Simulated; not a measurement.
# YSn3: single points about a listed cell

A set of self-consistent runs on YSn3 under moves of single atoms, further strains and shifts, distortions that keep the symmetry, other functionals, to map its energy surface near the listed cell.

Computed with an electronic-structure code (DFT PBEsol, scalar-relativistic, plane waves, PAW, unless a step's input says otherwise).

2 further runs of the same task are left out: 1 that didn't finish, 1 set aside as unsound or not needed.

### Step 1. Starting point

Symmetry: Pm-3m, No. 221, cubic system. Conventional cell: a = 4.666 Å, b = 4.666 Å, c = 4.666 Å, α = 90.00°, β = 90.00°, γ = 90.00°. Y (site symmetry m-3m) has 12 Sn at 3.30 Å as nearest neighbours. Around Sn (site symmetry 4/mmm) lie 4 Y at 3.30 Å and 8 Sn at 3.30 Å.

Structure file:

```
Y Sn
1.0
     4.66600    0.00000    0.00000
     0.00000    4.66600    0.00000
     0.00000    0.00000    4.66600
Y Sn
1 3
Direct
  0.00000 0.00000 0.00000
  0.00000 0.50000 0.50000
  0.50000 0.00000 0.50000
  0.50000 0.50000 0.00000
```

The structure comes from the Crystallography Open Database.

### Step 2. One atom moved

What differs from the listed cell: atom 4 (Sn) moved by 0.23 Å.

Contents of input.yaml:

```yaml
crystal:
  lattice:
    - [4.666, 0.0, 0.0]
    - [0.0, 4.666, 0.0]
    - [0.0, 0.0, 4.666]
  atoms:
    - { symbol: "Y", position: [0.0, 0.0, 0.0] }
    - { symbol: Sn, position: [0.0, 0.5, 0.5] }
    - { symbol: Sn, position: [0.5, 0.0, 0.5] }
    - { symbol: Sn, position: [0.5482211745, 0.5, 0.0] }
basis:
  ecutwfc: 420
kpoints:
  mp_grid: { grid: [8, 8, 8] }
hamiltonian:
  xc: pbesol
scf:
  occupations: { method: gaussian, width: 0.1 }
output:
  forces: true
  stress: true
  eigenvalues: true
```

Command:

```bash
$ dft run input.yaml --threads 1 --pin off --max-ram 1331MiB --backend cpu --events-out ev --progress --plain --runs-dir out
```

What it wrote, cut to the lines that bear on the results:

```text
Warning: RAYON_NUM_THREADS=1 ignored (pool sized by the plan → 1); use --threads N
[...]
Pseudopotentials: kind: paw
Pseudopotential: Y, paw, valence charge 11, recommended cutoff 420 eV (normal), Y.paw
Pseudopotential: Sn, paw, valence charge 14, recommended cutoff 420 eV (normal), Sn.paw
Functional definition: PBEsol
[...]
Crystal: 4 atoms, lattice volume = 101.586 Å³
Basis set: ecut = 420 eV, 1935 PW (Γ), exchange–correlation on 64×64×64 points (8 copies of the dense FFT grid, shifted against one another)
Bands: 32, of which v1, the nominal top of the filled ones, is band 27 counted from 1 (26 counted from 0)
Symmetry: 4 space group operations
Space group: Pmm2 (ITA 25), of the structure as read, at distance tolerance 4.7e-5 Å
k-points: 125 of 512 (time reversal used)
[...]
SCF iter   1: F=—  HF=-21646.326966 eV  |F-HF|=—  |Δ(HF+E_count)|=         —  Δρ=3.41e-3  dr2=1.27e-2  ethr=1.77e-3  ⟨swp⟩=6.2  Hψ=16683  notcnv=0
[...]
SCF iter   6: F=-21646.323046 eV  HF=-21646.323046 eV  |F-HF|=1.36e-8  |Δ(HF+E_count)|=   8.54e-8  Δρ=4.82e-6  dr2=2.36e-8  ethr=1.89e-10  ⟨swp⟩=8.7  Hψ=19001  notcnv=0
[...]
SCF converged after 6 iterations
Free energy (F): -21646.323046 eV
[...]
E sigma→0 (E₀):  -21646.315804 eV
Entropy (-TS):   -0.014485 eV (-3.621 meV/atom)
Fermi energy:    12.185179 eV
[...]
--- Forces (eV/Å), atoms counted from 1 ---
  atom   1  Y      0.55684259     0.00000000     0.00000000
  atom   2  Sn     0.35574111     0.00000000     0.00000000
  atom   3  Sn     0.00402993     0.00000000     0.00000000
  atom   4  Sn    -0.91663705     0.00000000     0.00000000
[...]
--- Stress (GPa, compression-positive) ---
       -0.358581       0.000000       0.000000
        0.000000      -0.028312       0.000000
        0.000000       0.000000      -0.496109
  P = ⅓ Tr σ = -0.2943 GPa (-2.943 kbar)
--- Band table (eV; the first three rows and the last of 125) ---
[...]
```

Run time: 30 s. Hardware: 1 thread of an Arm CPU, shared host; peak memory 0.53 GiB.

Sizes of the forces (eV/Å): Y1 0.56, Sn2 0.36, Sn3 0.00, Sn4 0.92.

### Step 3. A change within the space group

The change: strain xx, yy, zz, yz, xz, xy = +1.9, +1.9, +1.9, +0.0, +0.0, +0.0 %.

Contents of input.yaml:

```yaml
crystal:
  lattice:
    - [4.75250764, 0.0, 0.0]
    - [0.0, 4.75250764, 0.0]
    - [0.0, 0.0, 4.75250764]
  atoms:
    - { symbol: "Y", position: [0.0, 0.0, 0.0] }
    - { symbol: Sn, position: [0.0, 0.5, 0.5] }
    - { symbol: Sn, position: [0.5, 0.0, 0.5] }
    - { symbol: Sn, position: [0.5, 0.5, 0.0] }
basis:
  ecutwfc: 420
kpoints:
  mp_grid: { grid: [10, 10, 10] }
hamiltonian:
  xc: pbesol
scf:
  occupations: { method: gaussian, width: 0.1 }
output:
  forces: true
  stress: true
  eigenvalues: true
```

Command:

```bash
$ dft run input.yaml --threads 1 --pin off --max-ram 1331MiB --backend cpu --events-out ev --progress --plain --runs-dir out
```

What it wrote, cut to the lines that bear on the results:

```text
Warning: RAYON_NUM_THREADS=1 ignored (pool sized by the plan → 1); use --threads N
[...]
[... 4 set-up lines as earlier in the session ...]
[...]
Crystal: 4 atoms, lattice volume = 107.342 Å³
Basis set: ecut = 420 eV, 2103 PW (Γ), exchange–correlation on 64×64×64 points (8 copies of the dense FFT grid, shifted against one another)
Bands: 32, of which v1, the nominal top of the filled ones, is band 27 counted from 1 (26 counted from 0)
Symmetry: 48 space group operations
Space group: Pm-3m (ITA 221), of the structure as read, at distance tolerance 4.8e-5 Å
k-points: 56 of 1000
[...]
SCF iter   1: F=—  HF=-21646.333956 eV  |F-HF|=—  |Δ(HF+E_count)|=         —  Δρ=3.42e-3  dr2=1.43e-2  ethr=1.77e-3  ⟨swp⟩=6.0  Hψ=7332  notcnv=0
[...]
SCF iter   6: F=-21646.329968 eV  HF=-21646.329968 eV  |F-HF|=5.27e-9  |Δ(HF+E_count)|=   4.82e-8  Δρ=3.24e-6  dr2=1.88e-8  ethr=1.89e-10  ⟨swp⟩=8.1  Hψ=7401  notcnv=0
[...]
SCF converged after 6 iterations
Free energy (F): -21646.329968 eV
[...]
E sigma→0 (E₀):  -21646.323775 eV
Entropy (-TS):   -0.012386 eV (-3.097 meV/atom)
Fermi energy:    11.381577 eV
[...]
--- Forces (eV/Å), atoms counted from 1 ---
  atom   1  Y     -0.00000000    -0.00000000     0.00000000
  atom   2  Sn     0.00000000    -0.00000000     0.00000000
  atom   3  Sn    -0.00000000    -0.00000000     0.00000000
  atom   4  Sn     0.00000000    -0.00000000     0.00000000
[...]
--- Stress (GPa, compression-positive) ---
       -3.743273       0.000000       0.000000
       -0.000000      -3.743273      -0.000000
        0.000000       0.000000      -3.743273
  P = ⅓ Tr σ = -3.7433 GPa (-37.433 kbar)
--- Band table (eV; the first three rows and the last of 56) ---
[...]
```

It took 8.4 s on 1 thread of an Arm CPU, shared host; peak memory 0.43 GiB.

### Step 4. Changed: ecutwfc 700 eV, mp_grid.grid [12, 12, 12]

input.yaml, as its differences from that of step 3:

```diff
@@ -11,5 +11,5 @@
 basis:
-  ecutwfc: 420
+  ecutwfc: "700 eV"
 kpoints:
-  mp_grid: { grid: [10, 10, 10] }
+  mp_grid: { grid: [12, 12, 12] }
 hamiltonian:
@@ -20,3 +20,3 @@
   forces: true
+  eigenvalues: true
   stress: true
-  eigenvalues: true
```

Command:

```bash
$ dft run input.yaml --threads 1 --pin off --max-ram 1331MiB --backend cpu --events-out ev --progress --plain --runs-dir out
```

What it wrote, cut to the lines that bear on the results:

```text
Warning: RAYON_NUM_THREADS=1 ignored (pool sized by the plan → 1); use --threads N
[...]
[... 4 set-up lines as earlier in the session ...]
[...]
Crystal: 4 atoms, lattice volume = 107.342 Å³
Basis set: ecut = 700 eV, 4553 PW (Γ), exchange–correlation on 90×90×90 points (8 copies of the dense FFT grid, shifted against one another)
Bands: 32, of which v1, the nominal top of the filled ones, is band 27 counted from 1 (26 counted from 0)
[... 2 set-up lines as earlier in the session ...]
k-points: 84 of 1728
[...]
SCF iter   1: F=—  HF=-21646.333303 eV  |F-HF|=—  |Δ(HF+E_count)|=         —  Δρ=3.32e-3  dr2=1.18e-2  ethr=1.77e-3  ⟨swp⟩=6.2  Hψ=11268  notcnv=0
[...]
SCF iter   6: F=-21646.329814 eV  HF=-21646.329814 eV  |F-HF|=3.40e-9  |Δ(HF+E_count)|=   2.93e-8  Δρ=2.87e-6  dr2=1.22e-8  ethr=1.89e-10  ⟨swp⟩=8.4  Hψ=11462  notcnv=0
[...]
SCF converged after 6 iterations
Free energy (F): -21646.329814 eV
[...]
E sigma→0 (E₀):  -21646.322280 eV
Entropy (-TS):   -0.015068 eV (-3.767 meV/atom)
Fermi energy:    11.380180 eV
[...]
--- Forces (eV/Å), atoms counted from 1 ---
  atom   1  Y     -0.00000000     0.00000000     0.00000000
  atom   2  Sn     0.00000000     0.00000000    -0.00000000
  atom   3  Sn     0.00000000    -0.00000000    -0.00000000
  atom   4  Sn     0.00000000     0.00000000    -0.00000000
[...]
--- Stress (GPa, compression-positive) ---
       -3.822282      -0.000000       0.000000
       -0.000000      -3.822282       0.000000
        0.000000      -0.000000      -3.822282
  P = ⅓ Tr σ = -3.8223 GPa (-38.223 kbar)
--- Band table (eV; the first three rows and the last of 84) ---
[...]
```

Wall time 27 s (1 thread of an Arm CPU, shared host); peak memory 0.7 GiB.

| run | ending | energy change | pressure (GPa) | gap (eV) | force (eV/Å) | cycles | time |
| --- | --- | --- | --- | --- | --- | --- | --- |
| step 3 | converged | 0 | -3.7 | 0.00 | 0.00 | 6 | 8.4 s |
| variant | converged | 0.0 meV/atom | -3.8 | 0.00 | 0.00 | 6 | 27 s |

Changing the cutoff and k-point mesh leaves the energy as it was (0.0 meV/atom). Cost: 27 s against 8.4 s.

### Step 5. A distortion of lower symmetry

The change: strain xx, yy, zz, yz, xz, xy = +2.5, +2.5, +2.5, -6.0, +6.0, -6.0 %.

input.yaml, as its differences from that of step 3:

```diff
@@ -2,5 +2,5 @@
   lattice:
-    - [4.75250764, 0.0, 0.0]
-    - [0.0, 4.75250764, 0.0]
-    - [0.0, 0.0, 4.75250764]
+    - [4.78269666, -0.27996, 0.27996]
+    - [-0.27996, 4.78269666, -0.27996]
+    - [0.27996, -0.27996, 4.78269666]
   atoms:
@@ -13,3 +13,3 @@
 kpoints:
-  mp_grid: { grid: [10, 10, 10] }
+  mp_grid: { grid: [9, 9, 9] }
 hamiltonian:
```

Command:

```bash
$ dft run input.yaml --threads 1 --pin off --max-ram 1331MiB --backend cpu --events-out ev --progress --plain --runs-dir out
```

What it wrote, cut to the lines that bear on the results:

```text
Warning: RAYON_NUM_THREADS=1 ignored (pool sized by the plan → 1); use --threads N
[...]
[... 4 set-up lines as earlier in the session ...]
[...]
Crystal: 4 atoms, lattice volume = 108.320 Å³
Basis set: ecut = 420 eV, 2117 PW (Γ), exchange–correlation on 72×72×72 points (8 copies of the dense FFT grid, shifted against one another)
Bands: 32, of which v1, the nominal top of the filled ones, is band 27 counted from 1 (26 counted from 0)
Symmetry: 12 space group operations
Space group: R-3m (ITA 166), of the structure as read, at distance tolerance 4.8e-5 Å
k-points: 85 of 729
[...]
SCF iter   1: F=—  HF=-21646.039235 eV  |F-HF|=—  |Δ(HF+E_count)|=         —  Δρ=3.64e-3  dr2=1.79e-2  ethr=1.77e-3  ⟨swp⟩=6.1  Hψ=11300  notcnv=0
[...]
SCF iter   6: F=-21646.034593 eV  HF=-21646.034593 eV  |F-HF|=1.17e-9  |Δ(HF+E_count)|=   5.90e-9  Δρ=2.19e-6  dr2=6.96e-9  ethr=1.89e-10  ⟨swp⟩=8.9  Hψ=11284  notcnv=0
[...]
SCF converged after 6 iterations
Free energy (F): -21646.034593 eV
[...]
E sigma→0 (E₀):  -21646.028352 eV
Entropy (-TS):   -0.012481 eV (-3.120 meV/atom)
Fermi energy:    11.183181 eV
[...]
--- Forces (eV/Å), atoms counted from 1 ---
  atom   1  Y      0.00000000    -0.00000000    -0.00000000
  atom   2  Sn     0.00000000     0.00000000     0.00000000
  atom   3  Sn     0.00000000     0.00000000     0.00000000
  atom   4  Sn     0.00000000     0.00000000     0.00000000
[...]
--- Stress (GPa, compression-positive) ---
       -2.256080       2.334471      -2.334471
        2.334471      -2.256080       2.334471
       -2.334471       2.334471      -2.256080
  P = ⅓ Tr σ = -2.2561 GPa (-22.561 kbar)
--- Band table (eV; the first three rows and the last of 85) ---
[...]
```

Run time: 13 s. Hardware: 1 thread of an Arm CPU, shared host; peak memory 0.5 GiB.

### Step 6. A change within the space group

Against the listed cell: strain xx, yy, zz, yz, xz, xy = +3.3, +3.3, +3.3, +0.0, +0.0, +0.0 %.

input.yaml, as its differences from that of step 5:

```diff
@@ -2,5 +2,5 @@
   lattice:
-    - [4.78269666, -0.27996, 0.27996]
-    - [-0.27996, 4.78269666, -0.27996]
-    - [0.27996, -0.27996, 4.78269666]
+    - [4.82025796, 0.0, 0.0]
+    - [0.0, 4.82025796, 0.0]
+    - [0.0, 0.0, 4.82025796]
   atoms:
@@ -13,3 +13,3 @@
 kpoints:
-  mp_grid: { grid: [9, 9, 9] }
+  mp_grid: { grid: [10, 10, 10] }
 hamiltonian:
```

Command:

```bash
$ dft run input.yaml --threads 1 --pin off --max-ram 1331MiB --backend cpu --events-out ev --progress --plain --runs-dir out
```

What it wrote, cut to the lines that bear on the results:

```text
Warning: RAYON_NUM_THREADS=1 ignored (pool sized by the plan → 1); use --threads N
[...]
[... 4 set-up lines as earlier in the session ...]
[...]
Crystal: 4 atoms, lattice volume = 111.998 Å³
Basis set: ecut = 420 eV, 2109 PW (Γ), exchange–correlation on 72×72×72 points (8 copies of the dense FFT grid, shifted against one another)
Bands: 32, of which v1, the nominal top of the filled ones, is band 27 counted from 1 (26 counted from 0)
[... 2 set-up lines as earlier in the session ...]
k-points: 56 of 1000
[...]
SCF iter   1: F=—  HF=-21646.197293 eV  |F-HF|=—  |Δ(HF+E_count)|=         —  Δρ=3.36e-3  dr2=1.43e-2  ethr=1.77e-3  ⟨swp⟩=6.0  Hψ=7295  notcnv=0
[...]
SCF iter   6: F=-21646.193596 eV  HF=-21646.193596 eV  |F-HF|=1.34e-8  |Δ(HF+E_count)|=   7.80e-8  Δρ=3.73e-6  dr2=3.36e-8  ethr=1.89e-10  ⟨swp⟩=8.4  Hψ=7553  notcnv=0
[...]
SCF converged after 6 iterations
Free energy (F): -21646.193596 eV
[...]
E sigma→0 (E₀):  -21646.187798 eV
Entropy (-TS):   -0.011596 eV (-2.899 meV/atom)
Fermi energy:    10.762222 eV
[...]
--- Forces (eV/Å), atoms counted from 1 ---
  atom   1  Y     -0.00000000    -0.00000000     0.00000000
  atom   2  Sn     0.00000000    -0.00000000    -0.00000000
  atom   3  Sn     0.00000000    -0.00000000    -0.00000000
  atom   4  Sn     0.00000000    -0.00000000    -0.00000000
[...]
--- Stress (GPa, compression-positive) ---
       -5.565946      -0.000000       0.000000
       -0.000000      -5.565946       0.000000
        0.000000      -0.000000      -5.565946
  P = ⅓ Tr σ = -5.5659 GPa (-55.659 kbar)
--- Band table (eV; the first three rows and the last of 56) ---
[...]
```

Run time: 10 s. Hardware: 1 thread of an Arm CPU, shared host; peak memory 0.44 GiB.

### Step 7. Functional and cell changed: LDA

The change: strain xx, yy, zz, yz, xz, xy = +1.8, +1.8, +1.8, +0.0, +0.0, +0.0 %.

input.yaml, as its differences from that of step 6:

```diff
@@ -2,5 +2,5 @@
   lattice:
-    - [4.82025796, 0.0, 0.0]
-    - [0.0, 4.82025796, 0.0]
-    - [0.0, 0.0, 4.82025796]
+    - [4.74863486, 0.0, 0.0]
+    - [0.0, 4.74863486, 0.0]
+    - [0.0, 0.0, 4.74863486]
   atoms:
@@ -15,3 +15,3 @@
 hamiltonian:
-  xc: pbesol
+  xc: lda
 scf:
```

Command:

```bash
$ dft run input.yaml --threads 1 --pin off --max-ram 1331MiB --backend cpu --events-out ev --progress --plain --runs-dir out
```

What it wrote, cut to the lines that bear on the results:

```text
Warning: RAYON_NUM_THREADS=1 ignored (pool sized by the plan → 1); use --threads N
[...]
[... 3 set-up lines as earlier in the session ...]
Functional definition: SPW92
[...]
Crystal: 4 atoms, lattice volume = 107.079 Å³
Basis set: ecut = 420 eV, 2103 PW (Γ)
Bands: 32, of which v1, the nominal top of the filled ones, is band 27 counted from 1 (26 counted from 0)
[... 1 set-up line as earlier in the session ...]
Space group: Pm-3m (ITA 221), of the structure as read, at distance tolerance 4.7e-5 Å
k-points: 56 of 1000
[...]
SCF iter   1: F=—  HF=-21386.040942 eV  |F-HF|=—  |Δ(HF+E_count)|=         —  Δρ=7.49e-3  dr2=4.14e-2  ethr=1.77e-3  ⟨swp⟩=6.1  Hψ=7317  notcnv=0
[...]
SCF iter   6: F=-21386.027937 eV  HF=-21386.027937 eV  |F-HF|=2.83e-8  |Δ(HF+E_count)|=   3.53e-8  Δρ=6.67e-6  dr2=8.04e-8  ethr=1.89e-10  ⟨swp⟩=8.8  Hψ=8339  notcnv=0
[...]
SCF converged after 6 iterations
Free energy (F): -21386.027937 eV
[...]
E sigma→0 (E₀):  -21386.021980 eV
Entropy (-TS):   -0.011913 eV (-2.978 meV/atom)
Fermi energy:    11.234041 eV
[...]
--- Forces (eV/Å), atoms counted from 1 ---
  atom   1  Y     -0.00000000     0.00000000     0.00000000
  atom   2  Sn     0.00000000    -0.00000000    -0.00000000
  atom   3  Sn     0.00000000    -0.00000000     0.00000000
  atom   4  Sn     0.00000000     0.00000000     0.00000000
[...]
--- Stress (GPa, compression-positive) ---
       -5.278111       0.000000       0.000000
       -0.000000      -5.278111       0.000000
        0.000000       0.000000      -5.278111
  P = ⅓ Tr σ = -5.2781 GPa (-52.781 kbar)
--- Band table (eV; the first three rows and the last of 56) ---
[...]
```

It took 8.4 s on 1 thread of an Arm CPU, shared host; peak memory 0.42 GiB.

### Step 8. Changing settings: xc_grid 4

input.yaml, as its differences from that of step 7:

```diff
@@ -12,2 +12,3 @@
   ecutwfc: 420
+  xc_grid: 4
 kpoints:
@@ -20,3 +21,3 @@
   forces: true
+  eigenvalues: true
   stress: true
-  eigenvalues: true
```

Command:

```bash
$ dft run input.yaml --threads 1 --pin off --max-ram 1331MiB --backend cpu --events-out ev --progress --plain --runs-dir out
```

What it wrote, cut to the lines that bear on the results:

```text
Warning: RAYON_NUM_THREADS=1 ignored (pool sized by the plan → 1); use --threads N
[...]
[... 4 set-up lines as earlier in the session ...]
[...]
Crystal: 4 atoms, lattice volume = 107.079 Å³
Basis set: ecut = 420 eV, 2103 PW (Γ), exchange–correlation on 128×128×128 points (64 copies of the dense FFT grid, shifted against one another)
Bands: 32, of which v1, the nominal top of the filled ones, is band 27 counted from 1 (26 counted from 0)
[... 2 set-up lines as earlier in the session ...]
k-points: 56 of 1000
[...]
SCF iter   1: F=—  HF=-21386.040941 eV  |F-HF|=—  |Δ(HF+E_count)|=         —  Δρ=7.49e-3  dr2=4.14e-2  ethr=1.77e-3  ⟨swp⟩=6.1  Hψ=7317  notcnv=0
[...]
SCF iter   6: F=-21386.027938 eV  HF=-21386.027938 eV  |F-HF|=2.83e-8  |Δ(HF+E_count)|=   3.58e-8  Δρ=6.67e-6  dr2=8.04e-8  ethr=1.89e-10  ⟨swp⟩=8.8  Hψ=8309  notcnv=0
[...]
SCF converged after 6 iterations
Free energy (F): -21386.027938 eV
[...]
E sigma→0 (E₀):  -21386.021981 eV
Entropy (-TS):   -0.011913 eV (-2.978 meV/atom)
Fermi energy:    11.234041 eV
[...]
--- Forces (eV/Å), atoms counted from 1 ---
  atom   1  Y     -0.00000000    -0.00000000    -0.00000000
  atom   2  Sn     0.00000000     0.00000000     0.00000000
  atom   3  Sn     0.00000000    -0.00000000    -0.00000000
  atom   4  Sn    -0.00000000    -0.00000000     0.00000000
[...]
--- Stress (GPa, compression-positive) ---
       -5.278102       0.000000      -0.000000
        0.000000      -5.278102       0.000000
        0.000000       0.000000      -5.278102
  P = ⅓ Tr σ = -5.2781 GPa (-52.781 kbar)
--- Band table (eV; the first three rows and the last of 56) ---
[...]
```

Wall time 8.7 s (1 thread of an Arm CPU, shared host); peak memory 0.45 GiB.

| run | ending | energy change | pressure (GPa) | gap (eV) | force (eV/Å) | cycles | time |
| --- | --- | --- | --- | --- | --- | --- | --- |
| step 7 | converged | 0 | -5.3 | 0.00 | 0.00 | 6 | 8.4 s |
| variant | converged | 0.0 meV/atom | -5.3 | 0.00 | 0.00 | 6 | 8.7 s |

Changing the numerical grids hardly moves the energy: 0.0 meV/atom.

### Step 9. Summary of results

```
step                              case  energy (meV/atom)  pressure (GPa)  largest force (eV/Å)  gap on the mesh (eV)
   2                    one atom moved               +0.0            -0.3                  0.92                  0.00
   3   a change within the space group              -2.0*            -3.7                  0.00                  0.00
   5    a distortion of lower symmetry             +71.9*            -2.3                  0.00                  0.00
   6   a change within the space group             +32.0*            -5.6                  0.00                  0.00
   7  functional and cell changed: LDA                n/a            -5.3                  0.00                  0.00
```

Energies are counted from step 2, with the smearing taken to zero; a star marks another k mesh, which can shift energies by itself, so starred rows don't rank against the others. Other atoms or functionals have another zero of energy (n/a). A gap of 0.00 means none on the mesh at this level.

What this shows: Among the distorted cells of the listed formula and level the largest force, 0.92 eV/Å, acts on Sn4 in step 2. The distorted cells of the listed formula and level show no gap on the mesh.
